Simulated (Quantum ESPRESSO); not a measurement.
A calculation with Quantum ESPRESSO 7.5 of Ti2Rh (ASE script, structure from a CIF):

Contents of run.py:

```python
import numpy as np
from ase.calculators.espresso import Espresso, EspressoProfile
import spglib
from ase import Atoms
from ase.io import read

atoms = read('Ti2Rh.cif')
cell, pos, num = spglib.standardize_cell((atoms.cell[:], atoms.get_scaled_positions(), atoms.numbers), to_primitive=True, symprec=1e-4)
atoms = Atoms(numbers=num, cell=cell, scaled_positions=pos, pbc=True)

input_data = {
    'control': {'calculation': 'scf', 'prefix': 'pwscf', 'outdir': './tmp', 'tprnfor': True, 'tstress': True, 'disk_io': 'nowf'},
    'system': {'ecutwfc': 45.0, 'ecutrho': 360.0, 'nbnd': 28, 'occupations': 'smearing', 'smearing': 'fd', 'degauss': 0.00367493},
    'electrons': {'conv_thr': 6e-10, 'electron_maxstep': 120, 'mixing_beta': 0.5},
}
pseudopotentials = {'Rh': 'rh_pbesol_v1.4.uspp.F.UPF', 'Ti': 'ti_pbesol_v1.4.uspp.F.UPF'}
profile = EspressoProfile(command='mpirun -n 2 pw.x -nk 2', pseudo_dir='pseudo')
dft = Espresso(profile=profile, input_data=input_data, pseudopotentials=pseudopotentials, kpts=(12, 12, 12), koffset=(0, 0, 0))
atoms.calc = dft

print(f'energy {atoms.get_potential_energy():.8f} eV')
print('forces (eV/A)')
print(np.round(atoms.get_forces(), 6))
print('stress (eV/A^3, Voigt)')
print(np.round(atoms.get_stress(), 8))
print(f'Fermi level {dft.get_fermi_level():.4f} eV')
```

File Ti2Rh.cif:

```cif
data_Ti2Rh
_cell_length_a 3.05199018
_cell_length_b 3.05199018
_cell_length_c 9.81593580
_cell_angle_alpha 90.00000000
_cell_angle_beta 90.00000000
_cell_angle_gamma 90.00000000
_space_group_name_H-M_alt 'I4/mmm'
_space_group_name_Hall '-I 4 2'
_space_group_IT_number 139
loop_
_space_group_symop_operation_xyz
'x,y,z'
'-x,-y,-z'
'-y,x,z'
'y,-x,-z'
'-x,-y,z'
'x,y,-z'
'y,-x,z'
'-y,x,-z'
'x,-y,-z'
'-x,y,z'
'-y,-x,-z'
'y,x,z'
'-x,y,-z'
'x,-y,z'
'y,x,-z'
'-y,-x,z'
'x+1/2,y+1/2,z+1/2'
'-x+1/2,-y+1/2,-z+1/2'
'-y+1/2,x+1/2,z+1/2'
'y+1/2,-x+1/2,-z+1/2'
'-x+1/2,-y+1/2,z+1/2'
'x+1/2,y+1/2,-z+1/2'
'y+1/2,-x+1/2,z+1/2'
'-y+1/2,x+1/2,-z+1/2'
'x+1/2,-y+1/2,-z+1/2'
'-x+1/2,y+1/2,z+1/2'
'-y+1/2,-x+1/2,-z+1/2'
'y+1/2,x+1/2,z+1/2'
'-x+1/2,y+1/2,-z+1/2'
'x+1/2,-y+1/2,z+1/2'
'y+1/2,x+1/2,-z+1/2'
'-y+1/2,-x+1/2,z+1/2'
loop_
_atom_site_label
_atom_site_type_symbol
_atom_site_symmetry_multiplicity
_atom_site_Wyckoff_symbol
_atom_site_fract_x
_atom_site_fract_y
_atom_site_fract_z
_atom_site_occupancy
Rh1 Rh 2 a 0.0000000000 0.0000000000 0.0000000000 1
Ti1 Ti 4 e 0.0000000000 0.0000000000 0.3384210600 1
```

Potentials or basis: GBRV 1.5 PBEsol.

Command:

```bash
$ OMP_NUM_THREADS=1 python run.py
```

The cell comes from a database or a generator and needn't be the stable form of this composition.

Write the same calculation in another form: native input, structure typed inline.

As run:

Contents of pw.in:

```
&CONTROL
  calculation = 'scf'
  prefix = 'pwscf'
  outdir = './tmp'
  pseudo_dir = './pseudo'
  tprnfor = .true.
  tstress = .true.
  disk_io = 'low'
/
&SYSTEM
  ibrav = 0
  celldm(1) = 8
  nat = 3
  ntyp = 2
  ecutwfc = 45
  ecutrho = 360
  nbnd = 28
  occupations = 'smearing'
  smearing = 'fd'
  degauss = 0.00367493
/
&ELECTRONS
  conv_thr = 6d-10
  electron_maxstep = 120
  mixing_beta = 0.5
/
ATOMIC_SPECIES
Rh   102.9055 rh_pbesol_v1.4.uspp.F.UPF
Ti    47.8670 ti_pbesol_v1.4.uspp.F.UPF
CELL_PARAMETERS alat
 -0.3604640984530   0.3604640984530   1.1593393949318
  0.3604640984530  -0.3604640984530   1.1593393949318
  0.3604640984530   0.3604640984530  -1.1593393949318
ATOMIC_POSITIONS crystal
Rh     0.0000000000    0.0000000000    0.0000000000
Ti     0.3384210600    0.3384210600    0.0000000000
Ti     0.6615789400    0.6615789400    0.0000000000
K_POINTS automatic
12 12 12 0 0 0
```

pp_density.in

```
&INPUTPP
  prefix = 'pwscf'
  outdir = './tmp'
  filplot = 'density.dat'
  plot_num = 0
/
&PLOT
  nfile = 1
  filepp(1) = 'density.dat'
  iflag = 3
  output_format = 6
  fileout = 'density.cube'
/
```

The input pp_potential.in:

```
&INPUTPP
  prefix = 'pwscf'
  outdir = './tmp'
  filplot = 'potential.dat'
  plot_num = 11
/
&PLOT
  nfile = 1
  filepp(1) = 'potential.dat'
  iflag = 3
  output_format = 6
  fileout = 'potential.cube'
/
```

Potentials or basis: GBRV 1.5 PBEsol.

Command:

```bash
$ OMP_NUM_THREADS=1 mpirun -n 2 pw.x -nk 2 -in pw.in > pw.out
$ OMP_NUM_THREADS=1 mpirun -n 1 pp.x -in pp_density.in > pp_density.out
$ OMP_NUM_THREADS=1 mpirun -n 1 pp.x -in pp_potential.in > pp_potential.out
```

Both were run:

|  | ASE script, structure from a CIF | native input, structure typed inline |
| --- | --- | --- |
| Pressure | -4.2 GPa | -4.2 GPa |
| Largest force | 0.010 eV/Å | 0.010 eV/Å |
| Band gap on the k mesh | none (metal or under the smearing width) | none (metal or under the smearing width) |

Keys that steer only the numerical path or the files written may differ.

Timing: of two timed runs behind this (PBEsol single point; inputs of 3 atoms), the shorter took 4.4 min of wall time and the longer 4.5 min, on 2 MPI ranks of Arm Neoverse V1. The hosts were shared with other jobs, which can slow a run.
